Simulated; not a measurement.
VCrC2:

```xyz
4
Lattice="1.4606 0.8433 4.7394 -1.4606 0.8433 4.7394 0.0000 -1.6866 4.7394" Properties=species:S:1:pos:R:3 pbc="T T T"
Cr    0.0000    0.0000    7.1091
V     0.0000    0.0000    0.0000
C     0.0000    0.0000    3.5369
C     0.0000    0.0000   10.6813
```

The cell comes from a database or a generator and needn't be the stable form of this composition.

Base run:

```yaml
Program: an electronic-structure code
Functional: PBE
Potentials_or_basis: built-in PAW
Cutoff: "420 eV (not typed: the program's choice for these potentials)"
k_mesh: 9 × 9 × 9
Occupations: fermi-dirac, width 0.05 eV
Spin: collinear spin, ferromagnetic start
Starting_moments: "[3.0, 2.0, 0.0, 0.0] μB"
Fixed_moment: 5 μB
```

Its results: pressure 32.3 GPa; site moments Cr +2.24; V +1.26; C +0.22 μB; largest force 0.120 eV/Å.

**Question.** The run is repeated on the same cell with these changes: fixed moment from 5 μB to 1.2 μB; moments at the start from [3.0, 2.0, 0.0, 0.0] to [0.72, 0.48, 0.0, 0.0]. What comes out?

**Answer.** Pressure 0.9 GPa; site moments Cr +1.13; V +0.02; C -0.05 μB; largest force 0.015 eV/Å.

Caveats: the total moment is fixed, so each spin has its own Fermi level; the thresholds are loose for stress; the pressure on the cell as given is tens of GPa (some runs).

Run times: of two timed runs behind this (PBE single point; inputs of 4 atoms), the shorter took 2.2 s of wall time and the longer 2.5 s, on 2 threads of AMD EPYC 9R45 (Zen 5). Launch command: `dft run input.yaml --threads 2 --pin off --max-ram 5632MiB --backend cpu --events-out ev --progress --plain --runs-dir out`. The hosts were shared, and the program was a development build.
